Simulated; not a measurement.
# Ga2O3: a Ga vacancy, part 2 of 3

Aim: put a Ga vacancy into a supercell of Ga2O3, relax it, and see where its spin, its levels and any extra charge sit.

DFT PBE, scalar-relativistic, plane waves, PAW. The steps go on from the part before.

**3. Relaxing the defect cell**


File input.yaml:

```yaml
crystal:
  lattice:
    - [-4.997398, -2.885249, 4.48355]
    - [4.997398, -2.885249, 4.48355]
    - [0.0, 5.770499, 4.48355]
  atoms:
    - { symbol: Ga, position: [0.355586, 0.855586, 0.355586] }
    - { symbol: Ga, position: [0.355586, 0.355586, 0.855586] }
    - { symbol: Ga, position: [0.855586, 0.855586, 0.855586] }
    - { symbol: Ga, position: [0.6461948524, 0.135531095, 0.1502633265] }
    - { symbol: Ga, position: [0.144414, 0.644414, 0.144414] }
    - { symbol: Ga, position: [0.144414, 0.144414, 0.644414] }
    - { symbol: Ga, position: [0.644414, 0.644414, 0.644414] }
    - { symbol: Ga, position: [0.1432246326, 0.1432977016, 0.1480382503] }
    - { symbol: Ga, position: [0.6399296949, 0.6395510876, 0.1483982328] }
    - { symbol: Ga, position: [0.6411101693, 0.1475101798, 0.6421555156] }
    - { symbol: Ga, position: [0.144414, 0.644414, 0.644414] }
    - { symbol: Ga, position: [0.355586, 0.355586, 0.355586] }
    - { symbol: Ga, position: [0.855586, 0.855586, 0.355586] }
    - { symbol: Ga, position: [0.855586, 0.355586, 0.855586] }
    - { symbol: Ga, position: [0.355586, 0.855586, 0.855586] }
    - { symbol: O, position: [0.7450200716, 0.4014784289, 0.1003654188], spin: 0.5 }
    - { symbol: O, position: [0.25, 0.901584, 0.098416] }
    - { symbol: O, position: [0.25, 0.401584, 0.598416] }
    - { symbol: O, position: [0.75, 0.901584, 0.598416] }
    - { symbol: O, position: [0.901386266, 0.0927297364, 0.2444556128], spin: 0.5 }
    - { symbol: O, position: [0.401584, 0.598416, 0.25] }
    - { symbol: O, position: [0.401584, 0.098416, 0.75] }
    - { symbol: O, position: [0.901584, 0.598416, 0.75] }
    - { symbol: O, position: [0.5997113013, 0.2483882862, 0.4029872041], spin: 0.5 }
    - { symbol: O, position: [0.098416, 0.75, 0.401584] }
    - { symbol: O, position: [0.098416, 0.25, 0.901584] }
    - { symbol: O, position: [0.598416, 0.75, 0.901584] }
    - { symbol: O, position: [0.25, 0.098416, 0.401584] }
    - { symbol: O, position: [0.7524952807, 0.6003969079, 0.405134282], spin: 0.5 }
    - { symbol: O, position: [0.75, 0.098416, 0.901584] }
    - { symbol: O, position: [0.25, 0.598416, 0.901584] }
    - { symbol: O, position: [0.401584, 0.25, 0.098416] }
    - { symbol: O, position: [0.901584, 0.75, 0.098416] }
    - { symbol: O, position: [0.9032675557, 0.2515787909, 0.600354166], spin: 0.5 }
    - { symbol: O, position: [0.401584, 0.75, 0.598416] }
    - { symbol: O, position: [0.0918337978, 0.4026405067, 0.2581149927], spin: 0.5 }
    - { symbol: O, position: [0.598416, 0.901584, 0.25] }
    - { symbol: O, position: [0.598416, 0.401584, 0.75] }
    - { symbol: O, position: [0.098416, 0.901584, 0.75] }
magnetization:
  spin_polarized: true
basis:
  ecutwfc: 420
  fft_grid_basis: typed
kpoints:
  mp_grid: { grid: [3, 3, 3] }
hamiltonian:
  xc: pbe
  pseudopotentials: { kind: paw }
scf:
  occupations: { method: gaussian, width: 0.05 }
output:
  forces: true
  stress: false
  eigenvalues: false
  bader: false
  write_density: false
  volumetric_format: npy
  populations: true
relax:
  adjacent_minimum: "off"
  max_steps: 30
  f_tol: 0.05
```

Launch:

```console
$ dft run input.yaml --threads 4 --pin off --max-ram 10240MiB --backend cpu --events-out ev --progress --plain --runs-dir out
```

The program printed:

```text
settings of this run that can trade accuracy for cost: output.eigenvalues: false. Do not mix this run's numbers with those of runs without the same settings; the input reference describes each key
Warning: RAYON_NUM_THREADS=4 ignored (pool sized by the plan → 4); use --threads N
Engine: dft, aarch64-unknown-linux-gnu
[... 4 set-up lines as earlier in the session ...]
  parameter kappa = 0.804
  parameter beta = 0.06672455060314922
  exchange = pbe_x(kappa = kappa, mu = beta*pi^2/3)
  correlation = pbe_c(beta = beta)
Crystal: 39 atoms, lattice volume = 387.883 Å³
Basis set: ecut = 420 eV, 7599 PW (Γ), exchange–correlation on 100×100×100 points (8 copies of the dense FFT grid, shifted against one another)
Bands: 210, of which v1, the nominal top of the filled ones, is band 170 counted from 1 (169 counted from 0)
Symmetry: 1 space group operations
Space group: P1 (ITA 1), of the structure as read, at distance tolerance 7.3e-5 Å
Magnetic group: BNS 1.1 (UNI 1), of the structure as read, at distance tolerance 7.3e-5 Å
k-points: 14 of 27 (time reversal used)
Non-local potential: Ga, projectors of the file, l = 0: 2, l = 1: 2, l = 2: 3, l = 3: 1
Non-local potential: O, projectors of the file, l = 0: 2, l = 1: 2, l = 2: 1
PAW form: soft (Blöchl's): semilocal exchange-correlation on the pseudo side does not see the compensation charge
PAW one-centre angular grid: Ga, 590 points (default); XC on 64 Gauss nodes
PAW one-centre angular grid: O, 110 points (default); XC on 64 Gauss nodes
Initial density: superposition of atomic densities (chi_scale 0.1, normalization cell, long waves kept (reshape's long-wave potential 0.39 eV rms))
Starting moments: Σ|m| = 3 μB on 6 of 39 sites
Initial wavefunctions: pseudopotential atomic-orbital guess
Functional: x = pbe(κ = 0.804, μ = 0.2195149727645171), c = pbe(β = 0.06672455060314922)
SCF iter   1: F=—  HF=-70375.368419 eV  |F-HF|=—  |Δ(HF+E_count)|=         —  Δρ=6.36e-2 (↑5.77e-2 ↓6.36e-2)  dr2=3.05e1  dr2_m=9.39e-1  M=3.000 μB ∫|m|=3.239 μB  β_m=0.30  ethr=3.10e-3  ⟨swp⟩=6.0  Hψ=21125  notcnv=0  defer=61
preconditioner: auto → Resta (q_TF=auto, 2.668 Å⁻¹)  ε∞=4.4  [insulator: Δε(μ)=0.067 eV  Ē_g=18.909 eV  σ=0.050 eV  W_gap=0.66  n_scr=122 (ndim 8)  ℏωp=34.7 eV  f_vac=0.004  D(μ)=2.89/eV (n_scr^D=6)  ε∞_Penn≈4.4]
spin=Collinear: Resta preconditioning applied to the charge; magnetization (m = ρ↑ − ρ↓) channel mixes plain (no charge-response kernel on spin).
SCF iter   2: F=—  HF=-70370.074945 eV  |F-HF|=—  |Δ(HF+E_count)|=    5.29e0  Δρ=4.89e-2 (↑3.73e-2 ↓4.89e-2)  dr2=1.64e1  dr2_m=8.90e-1  M=3.000 μB ∫|m|=3.211 μB  β_m=0.30  ethr=3.10e-3  ⟨swp⟩=3.0  Hψ=11619  notcnv=0  defer=955
preconditioner: auto → Kerker (q_TF=auto, 2.668 Å⁻¹)  [metal: Δε(μ)=0.026 eV  Ē_g=18.533 eV  σ=0.050 eV  W_gap=0.29  n_scr=122 (ndim 8)  ℏωp=34.7 eV  f_vac=0.004  D(μ)=7.46/eV (n_scr^D=32)]
spin=Collinear: Kerker preconditioning applied to the charge; magnetization (m = ρ↑ − ρ↓) channel mixes plain (no charge-response kernel on spin).
SCF iter   3: F=—  HF=-70368.284121 eV  |F-HF|=—  |Δ(HF+E_count)|=    1.79e0  Δρ=3.55e-2 (↑2.66e-2 ↓3.55e-2)  dr2=8.09e0  dr2_m=5.45e-1  M=3.000 μB ∫|m|=3.219 μB  β_m=0.30  ethr=3.10e-3  ⟨swp⟩=2.0  Hψ=6889  notcnv=0  defer=955
SCF iter   4: F=—  HF=-70366.385003 eV  |F-HF|=—  |Δ(HF+E_count)|=    1.90e0  Δρ=1.17e-2 (↑9.50e-3 ↓1.17e-2)  dr2=9.67e-1  dr2_m=6.83e-2  M=3.000 μB ∫|m|=3.196 μB  β_m=0.30  ethr=2.39e-3  ⟨swp⟩=3.6  Hψ=9830  notcnv=0  defer=955
SCF iter   5: F=—  HF=-70366.153925 eV  |F-HF|=—  |Δ(HF+E_count)|=   2.31e-1  Δρ=8.15e-3 (↑4.92e-3 ↓8.15e-3)  dr2=6.16e-1  dr2_m=7.06e-2  M=3.000 μB ∫|m|=3.206 μB  β_m=0.30  ethr=2.85e-4  ⟨swp⟩=3.3  Hψ=11205  notcnv=0  defer=925
SCF iter   6: F=—  HF=-70366.165399 eV  |F-HF|=—  |Δ(HF+E_count)|=   1.15e-2  Δρ=5.51e-3 (↑4.09e-3 ↓5.51e-3)  dr2=2.97e-1  dr2_m=3.40e-2  M=3.000 μB ∫|m|=3.212 μB  β_m=0.30  ethr=1.82e-4  ⟨swp⟩=2.0  Hψ=5142  notcnv=0  defer=925
SCF iter   7: F=—  HF=-70366.197163 eV  |F-HF|=—  |Δ(HF+E_count)|=   3.18e-2  Δρ=5.10e-3 (↑3.19e-3 ↓5.10e-3)  dr2=1.52e-1  dr2_m=2.72e-2  M=3.000 μB ∫|m|=3.220 μB  β_m=0.30  ethr=8.77e-5  ⟨swp⟩=1.9  Hψ=5057  notcnv=0  defer=925
SCF iter   8: F=—  HF=-70366.221125 eV  |F-HF|=—  |Δ(HF+E_count)|=   2.40e-2  Δρ=3.59e-3 (↑2.10e-3 ↓3.59e-3)  dr2=7.65e-2  dr2_m=1.62e-2  M=3.000 μB ∫|m|=3.225 μB  β_m=0.30  ethr=4.49e-5  ⟨swp⟩=2.8  Hψ=9172  notcnv=0  defer=925
SCF iter   9: F=—  HF=-70366.221680 eV  |F-HF|=—  |Δ(HF+E_count)|=   5.55e-4  Δρ=2.88e-3 (↑1.67e-3 ↓2.88e-3)  dr2=6.74e-2  dr2_m=8.74e-3  M=3.000 μB ∫|m|=3.228 μB  β_m=0.30  ethr=2.26e-5  ⟨swp⟩=2.0  Hψ=7187  notcnv=0  defer=925
SCF iter  10: F=—  HF=-70366.218658 eV  |F-HF|=—  |Δ(HF+E_count)|=   3.02e-3  Δρ=1.29e-3 (↑1.23e-3 ↓1.29e-3)  dr2=1.13e-2  dr2_m=3.82e-3  M=3.000 μB ∫|m|=3.231 μB  β_m=0.30  ethr=1.99e-5  ⟨swp⟩=1.0  Hψ=4955  notcnv=0  defer=925
SCF iter  11: F=—  HF=-70366.219803 eV  |F-HF|=—  |Δ(HF+E_count)|=   1.14e-3  Δρ=1.49e-3 (↑9.49e-4 ↓1.49e-3)  dr2=8.89e-3  dr2_m=4.16e-3  M=3.000 μB ∫|m|=3.234 μB  β_m=0.30  ethr=3.33e-6  ⟨swp⟩=1.0  Hψ=5849  notcnv=0  defer=925
SCF iter  12: F=—  HF=-70366.222565 eV  |F-HF|=—  |Δ(HF+E_count)|=   2.76e-3  Δρ=1.33e-3 (↑7.38e-4 ↓1.33e-3)  dr2=7.62e-3  dr2_m=2.98e-3  M=3.000 μB ∫|m|=3.236 μB  β_m=0.30  ethr=2.62e-6  ⟨swp⟩=1.8  Hψ=6722  notcnv=0  defer=925
SCF iter  13: F=—  HF=-70366.223852 eV  |F-HF|=—  |Δ(HF+E_count)|=   1.29e-3  Δρ=9.84e-4 (↑6.39e-4 ↓9.84e-4)  dr2=7.52e-3  dr2_m=1.02e-3  M=3.000 μB ∫|m|=3.237 μB  β_m=0.30  ethr=2.25e-6  ⟨swp⟩=2.2  Hψ=7791  notcnv=0  defer=925
Mixer restart at iter 13: flushing history
spin-set hold released at iteration 13 (site moments contracting): the magnetisation degrees of freedom join the quasi-Newton model from the next iteration; the mixer history was flushed
SCF iter  14: F=—  HF=-70366.224092 eV  |F-HF|=—  |Δ(HF+E_count)|=   2.39e-4  Δρ=1.54e-3 (↑4.22e-4 ↓1.54e-3)  dr2=1.01e-2  dr2_m=2.80e-3  M=3.000 μB ∫|m|=3.239 μB  β_m=0.23  ethr=2.22e-6  ⟨swp⟩=2.0  Hψ=9177  notcnv=0  defer=925
SCF iter  15: F=—  HF=-70366.223864 eV  |F-HF|=—  |Δ(HF+E_count)|=   2.28e-4  Δρ=5.30e-4 (↑4.19e-4 ↓5.30e-4)  dr2=1.37e-3  dr2_m=7.09e-4  M=3.000 μB ∫|m|=3.239 μB  β_m=0.19  ethr=2.22e-6  ⟨swp⟩=1.0  Hψ=5018  notcnv=0  defer=925
SCF iter  16: F=—  HF=-70366.224044 eV  |F-HF|=—  |Δ(HF+E_count)|=   1.80e-4  Δρ=3.91e-4 (↑3.41e-4 ↓3.91e-4)  dr2=1.13e-3  dr2_m=3.74e-4  M=3.000 μB ∫|m|=3.240 μB  β_m=0.21  ethr=4.04e-7  ⟨swp⟩=1.5  Hψ=5042  notcnv=0  defer=925
SCF iter  17: F=—  HF=-70366.224210 eV  |F-HF|=—  |Δ(HF+E_count)|=   1.66e-4  Δρ=2.19e-4 (↑1.82e-4 ↓2.19e-4)  dr2=6.34e-4  dr2_m=1.02e-4  M=3.000 μB ∫|m|=3.242 μB  β_m=0.38  ethr=3.34e-7  ⟨swp⟩=2.0  Hψ=9043  notcnv=0  defer=925
SCF iter  18: F=—  HF=-70366.224205 eV  |F-HF|=—  |Δ(HF+E_count)|=   5.08e-6  Δρ=1.74e-4 (↑8.06e-5 ↓1.74e-4)  dr2=3.51e-4  dr2_m=2.88e-5  M=3.000 μB ∫|m|=3.245 μB  β_m=0.39  ethr=1.87e-7  ⟨swp⟩=2.0  Hψ=9212  notcnv=0  defer=925
SCF iter  19: F=—  HF=-70366.224183 eV  |F-HF|=—  |Δ(HF+E_count)|=   2.15e-5  Δρ=1.13e-4 (↑6.30e-5 ↓1.13e-4)  dr2=1.48e-4  dr2_m=1.94e-5  M=3.000 μB ∫|m|=3.245 μB  β_m=0.58  ethr=1.03e-7  ⟨swp⟩=1.0  Hψ=4955  notcnv=0  defer=925
SCF iter  20: F=—  HF=-70366.224193 eV  |F-HF|=—  |Δ(HF+E_count)|=   9.98e-6  Δρ=2.14e-4 (↑2.85e-5 ↓2.14e-4)  dr2=2.38e-4  dr2_m=4.13e-5  M=3.000 μB ∫|m|=3.244 μB  β_m=0.79  ethr=4.36e-8  ⟨swp⟩=2.0  Hψ=9075  notcnv=0  defer=925
SCF iter  21: F=—  HF=-70366.224200 eV  |F-HF|=—  |Δ(HF+E_count)|=   6.15e-6  Δρ=2.22e-4 (↑3.14e-5 ↓2.22e-4)  dr2=3.14e-4  dr2_m=3.76e-5  M=3.000 μB ∫|m|=3.244 μB  β_m=0.57  ethr=4.36e-8  ⟨swp⟩=2.0  Hψ=9141  notcnv=0  defer=925
SCF iter  22: F=-70366.224175 eV  HF=-70366.224183 eV  |F-HF|=8.05e-6  |Δ(HF+E_count)|=   1.65e-5  Δρ=3.33e-5 (↑1.43e-5 ↓3.33e-5)  dr2=1.16e-5  dr2_m=8.82e-7  M=3.000 μB ∫|m|=3.244 μB  ethr=1.84e-8  ⟨swp⟩=2.0  Hψ=17035  notcnv=0
SCF 1 converged in 22 iterations: F = -70366.224175 eV  dr2 = 1.16e-5
relax step   1: F+E_penalty+E_count = -70366.22417499 eV  Δ(F+E_penalty+E_count) = +0.000e0 eV  max|allowed force component| = 1.828e0 eV/Å  Δτ_max = 0.0000 Å  (22 SCF iters, dr2 threshold 6.25e-5 eV, accepted)
[... 18 lines left out ...]
relax step   2: F+E_penalty+E_count = -70366.68269467 eV  Δ(F+E_penalty+E_count) = -4.585e-1 eV  max|allowed force component| = 1.402e0 eV/Å  Δτ_max = 0.0874 Å  (11 SCF iters, dr2 threshold 1.00e-4 eV, accepted)
[... 52 lines left out ...]
relax step   5: F+E_penalty+E_count = -70367.06764725 eV  Δ(F+E_penalty+E_count) = -5.850e-3 eV  max|allowed force component| = 7.481e-2 eV/Å  Δτ_max = 0.0246 Å  (15 SCF iters, accepted)
[... 18 lines left out ...]
relax step   6: F+E_penalty+E_count = -70367.07009858 eV  Δ(F+E_penalty+E_count) = -2.451e-3 eV  max|allowed force component| = 3.620e-2 eV/Å  Δτ_max = 0.0184 Å  (14 SCF iters, accepted)
SCF converged after 14 iterations
Magnetization: 3.0000 μB (171.0000 up, 168.0000 down)
Absolute magnetization: 3.2607 μB (∫|ρ↑−ρ↓|, with the PAW one-centre terms)
Spin contamination: 0.0088 ħ² per cell (⟨S²⟩ above its minimum at these occupations)
Per-site moments (μB) at R_I (Å): [(-5.3174640322810206e-5, 0.7911781972336337), (-5.159225572542794e-5, 0.791259141256714), (-5.1204916726289355e-5, 0.791083471490247), (0.0060090775917308655, 0.8005957158705793), (-0.0002920047437966441, 0.78728886083193), (-0.0002919838696569872, 0.787137734753603), (-0.00029050236025626557, 0.7872334844110453), (-9.00260041702391e-5, 0.7714877603659863), (-9.672991607443239e-5, 0.7717431291449753), (-9.455976211296475e-5, 0.7716696135067757), (7.162916905376056e-5, 0.7948732335023396), (0.0012944077442228383, 0.768746483152269), (0.0013111931380344007, 0.7686550350666715), (0.001288546687134141, 0.7687255322456001), (7.1769638249904e-5, 0.7925529483109522), (0.1502498423566272, 0.7687255322456001), (0.020178207531311387, 0.7926705903940771), (0.031069076640219177, 0.7886933350892957), (0.03242628624599293, 0.7969636553782866), (0.1490621392925117, 0.7686550350666715), (0.03236003270210789, 0.7967989849255785), (0.020212120402453636, 0.7927818685284725), (0.03086951645978296, 0.7885592069806715), (0.1507025810970545, 0.768746483152269), (0.031074900642015763, 0.7888465857295841), (0.03242824558286232, 0.7970397502234687), (0.02011241070305277, 0.7925529483109522), (0.03927121221621244, 0.787137734753603), (0.39366355050003476, 0.7880894906378391), (0.20838015382288377, 0.791083471490247), (0.01589100594149019, 0.7937872120688682), (0.20810672605398967, 0.791259141256714), (0.03913907770418774, 0.78728886083193), (0.3942756385776892, 0.7881642987123617), (0.015826823745922126, 0.7938212225150375), (0.39397616380627576, 0.7881233312698548), (0.2077579038194404, 0.7911781972336337), (0.03962712676366853, 0.7872334844110453), (0.015910064667228663, 0.7938127089776883)]
Free energy (F): -70367.070099 eV
Harris-Foulkes:  -70367.070099 eV  (|F-HF|=1.66e-8)
Internal energy: -70367.055368 eV  (E = F + TS)
E sigma→0 (E₀):  -70367.062733 eV
Entropy (-TS):   -0.014731 eV (-0.378 meV/atom)
Fermi energy:    8.523968 eV
--- Per-component energies (eV) ---
  E_band       = -191.683729
  E_kinetic    = 5968.222856
  E_local      = -34101.502413  (includes V_loc(G=0)·N_el)
  E_nonlocal   = 7664.272217
  E_hartree    = 15335.428037
  E_xc         = -2781.549045
  E_vxc        = -3104.504776  (∫ρ·V_xc dr)
  E_paw        = -33783.424696  (= ΣΔE_a)
  E_vpaw       = -7289.083419  (= ΣTr[D̂ρ^β])
  E_aug_tail   = 0.058037  (compensation charges beyond the density's cutoff)
  E_ewald      = -28668.560362
  E_smearing   = -0.014731  (= −TS)
  E_closure    = 0.000000  (closes the sum)
  Σ components = -70367.070099   (vs F -70367.070099, Δ=0.00e0)
--- Forces (eV/Å), atoms counted from 1 ---
  atom   1  Ga     0.01226318    -0.00438246    -0.01607776
  atom   2  Ga    -0.00512085     0.00079599    -0.01764715
  atom   3  Ga    -0.00517470     0.00461006    -0.01208929
  atom   4  Ga     0.00463379     0.00510872     0.01124068
  atom   5  Ga     0.00825172    -0.00041931     0.02050213
  atom   6  Ga    -0.00605699     0.00054815     0.02266561
  atom   7  Ga    -0.00369907     0.00438077     0.02421754
  atom   8  Ga    -0.00812032    -0.01486223     0.01959053
  atom   9  Ga     0.00172328    -0.00099270     0.02567251
  atom  10  Ga    -0.00536626     0.00994644     0.01720163
  atom  11  Ga     0.00697563     0.00328527     0.00107461
  atom  12  Ga     0.02384485    -0.00146357    -0.03620204
  atom  13  Ga    -0.01734082     0.02722716    -0.03399974
  atom  14  Ga    -0.01227713    -0.01722037    -0.03028171
  atom  15  Ga     0.00735103    -0.00061523    -0.01963357
  atom  16  O      0.00139264     0.02051500     0.02061130
  atom  17  O     -0.00301547    -0.00295801     0.00197089
  atom  18  O      0.01054535    -0.00184611     0.00245750
  atom  19  O      0.00331353    -0.01121225    -0.00904339
  atom  20  O      0.01640791    -0.01016262     0.01511142
  atom  21  O     -0.00889162     0.00272056    -0.00223619
  atom  22  O     -0.00887238     0.00191585    -0.00336952
  atom  23  O     -0.00122920    -0.01447399    -0.00233541
  atom  24  O     -0.01892965    -0.01380734     0.01269582
  atom  25  O     -0.00882902     0.00798078    -0.00006624
  atom  26  O      0.01218306     0.01210076    -0.00212227
  atom  27  O      0.00675792     0.00175225    -0.00148067
  atom  28  O     -0.00748673     0.00467080    -0.00371297
  atom  29  O     -0.01694709    -0.00027906     0.00157638
  atom  30  O     -0.00030830     0.00896726     0.00368422
  atom  31  O     -0.00445018     0.00201929     0.00165925
  atom  32  O     -0.00216877    -0.01023685    -0.00062116
  atom  33  O     -0.00425545    -0.00788914    -0.00121024
  atom  34  O      0.00857751    -0.01649157    -0.00158383
  atom  35  O     -0.00688713    -0.00631400    -0.00407734
  atom  36  O      0.00616107     0.01652650     0.00046742
  atom  37  O      0.00820856     0.00420881     0.00045988
  atom  38  O      0.01088521     0.00004902    -0.00094142
  atom  39  O      0.00592616    -0.00370518    -0.00406090
  max |Σ_I F_I| component: 6.65e-5 eV/Å
--- Relaxed structure (6 steps of the walk, 6 accepted, 0 SCFs on fresh bases) ---
  F+E_penalty+E_count = -70367.07009858 eV   max|allowed force component| = 3.620e-2 eV/Å
  atoms:
    - { symbol: Ga, position: [0.3580400318188546, 0.8547980366166948, 0.35335624232533547] }
    - { symbol: Ga, position: [0.3548816489777808, 0.35241090781570794, 0.8589804499218026] }
    - { symbol: Ga, position: [0.8524259414008504, 0.857904448825966, 0.8557251089966249] }
    - { symbol: Ga, position: [0.6623125582205347, 0.16226061013997378, 0.16313431083585375] }
    - { symbol: Ga, position: [0.1432196965473425, 0.6460064589509318, 0.14023922389041266] }
    - { symbol: Ga, position: [0.1460499016228125, 0.13923136168516959, 0.6441994851842536] }
    - { symbol: Ga, position: [0.6392962438360295, 0.6431907876663709, 0.6468714471621768] }
    - { symbol: Ga, position: [0.1333921190273077, 0.14444770889478628, 0.15271213539426104] }
    - { symbol: Ga, position: [0.6515841329042354, 0.6334238736554492, 0.14532852726965728] }
    - { symbol: Ga, position: [0.6444891675935341, 0.15165562267438482, 0.634430514774084] }
    - { symbol: Ga, position: [0.14459189077284917, 0.6444951631186411, 0.6454202815844629] }
    - { symbol: Ga, position: [0.35139574402039064, 0.3614544244802214, 0.3592643317754809] }
    - { symbol: Ga, position: [0.8582295670900855, 0.8514309808685371, 0.3623048554692559] }
    - { symbol: Ga, position: [0.8616095966746523, 0.3582690321528752, 0.8522594435117571] }
    - { symbol: Ga, position: [0.3579668003423011, 0.8578803648681365, 0.8589024725174779] }
    - { symbol: O, position: [0.750096782996533, 0.40127892655442865, 0.08338196211165055] }
    - { symbol: O, position: [0.247986660807801, 0.9024751417172079, 0.09917546191685467] }
    - { symbol: O, position: [0.2428329663971993, 0.39939616603436234, 0.6000200499820014] }
    - { symbol: O, position: [0.7483122328209415, 0.9050499927451564, 0.6023920750494192] }
    - { symbol: O, position: [0.9012708688355333, 0.08267986082938644, 0.25117894723666884] }
    - { symbol: O, position: [0.4050458502236681, 0.6014526157110575, 0.24920541313846206] }
    - { symbol: O, position: [0.40250511460670063, 0.09825540217408196, 0.7490468054899617] }
    - { symbol: O, position: [0.8994932091635217, 0.5990348903354193, 0.7438218983959007] }
    - { symbol: O, position: [0.5826377138003552, 0.2502282061188704, 0.4023043105111648] }
    - { symbol: O, position: [0.09902908014722595, 0.7429038675518793, 0.40037959996500033] }
    - { symbol: O, position: [0.10155433885353632, 0.2481848437001337, 0.9060143569531598] }
    - { symbol: O, position: [0.5982446047946336, 0.7479580457415217, 0.9033820776083679] }
    - { symbol: O, position: [0.24441525769432634, 0.09308869557161081, 0.40211576065111826] }
    - { symbol: O, position: [0.7358577219554894, 0.6183240448155066, 0.3998679933934425] }
    - { symbol: O, position: [0.748657907465646, 0.09861986364030606, 0.9057752995268631] }
    - { symbol: O, position: [0.2515078953617653, 0.5978719180317993, 0.8997267727278506] }
    - { symbol: O, position: [0.4049667570859849, 0.24856438910503365, 0.09972351867580997] }
    - { symbol: O, position: [0.9010895281977367, 0.744357791244098, 0.09404014269255367] }
    - { symbol: O, position: [0.8990446052680269, 0.23586240372065614, 0.6193167998120344] }
    - { symbol: O, position: [0.3987732649598692, 0.7515837632868254, 0.5988943299563164] }
    - { symbol: O, position: [0.11833051022679206, 0.39901065382796774, 0.23685154440713468] }
    - { symbol: O, position: [0.5986909236788578, 0.9049946400569525, 0.2494128221668903] }
    - { symbol: O, position: [0.5931216569373085, 0.40110282252831, 0.7453059713014843] }
    - { symbol: O, position: [0.09798112917098839, 0.8987219935435835, 0.7525622573169946] }
--- Löwdin populations: 39 sites ---
  site symbol       q [e]    m [muB]
     0     Ga     11.9775    -0.0075
     1     Ga     11.9775    -0.0075
     2     Ga     11.9775    -0.0075
     3     Ga     11.9756    -0.0202
     4     Ga     11.9719    -0.0120
     5     Ga     11.9718    -0.0120
     6     Ga     11.9718    -0.0120
     7     Ga     11.9660    -0.0157
     8     Ga     11.9660    -0.0157
     9     Ga     11.9661    -0.0158
    10     Ga     11.9744    -0.0036
    11     Ga     11.9727    -0.0170
    12     Ga     11.9727    -0.0169
    13     Ga     11.9726    -0.0170
    14     Ga     11.9740    -0.0026
    15      O      6.5839     0.1842
    16      O      6.6319     0.0236
    17      O      6.6305     0.0360
    18      O      6.6309     0.0374
    19      O      6.5844     0.1827
    20      O      6.6309     0.0373
    21      O      6.6319     0.0236
    22      O      6.6306     0.0358
    23      O      6.5837     0.1847
    24      O      6.6305     0.0360
    25      O      6.6309     0.0373
    26      O      6.6319     0.0235
    27      O      6.6260     0.0466
    28      O      6.4825     0.4750
    29      O      6.5746     0.2431
    30      O      6.6354     0.0186
    31      O      6.5747     0.2427
    32      O      6.6261     0.0465
    33      O      6.4822     0.4757
    34      O      6.6354     0.0185
    35      O      6.4824     0.4753
    36      O      6.5748     0.2423
    37      O      6.6259     0.0470
    38      O      6.6354     0.0186
  spilling = 0.003022 (of n_electrons = 339.000000)
settings of this run that can trade accuracy for cost: output.eigenvalues: false. Do not mix this run's numbers with those of runs without the same settings; the input reference describes each key
```

It took 23 min on 4 threads of Arm Neoverse N1, shared host; peak memory 2.8 GiB.

| step | energy from step 1 (eV) | largest force component (eV/Å) |
| --- | --- | --- |
| 1 | 0.000 | 1.828 |
| 2 | -0.459 | 1.402 |
| 3 | -0.759 | 0.338 |
| 4 | -0.838 | 0.160 |
| 5 | -0.843 | 0.075 |
| 6 | -0.846 | 0.036 |

(Part 2 of 3 ends here.)
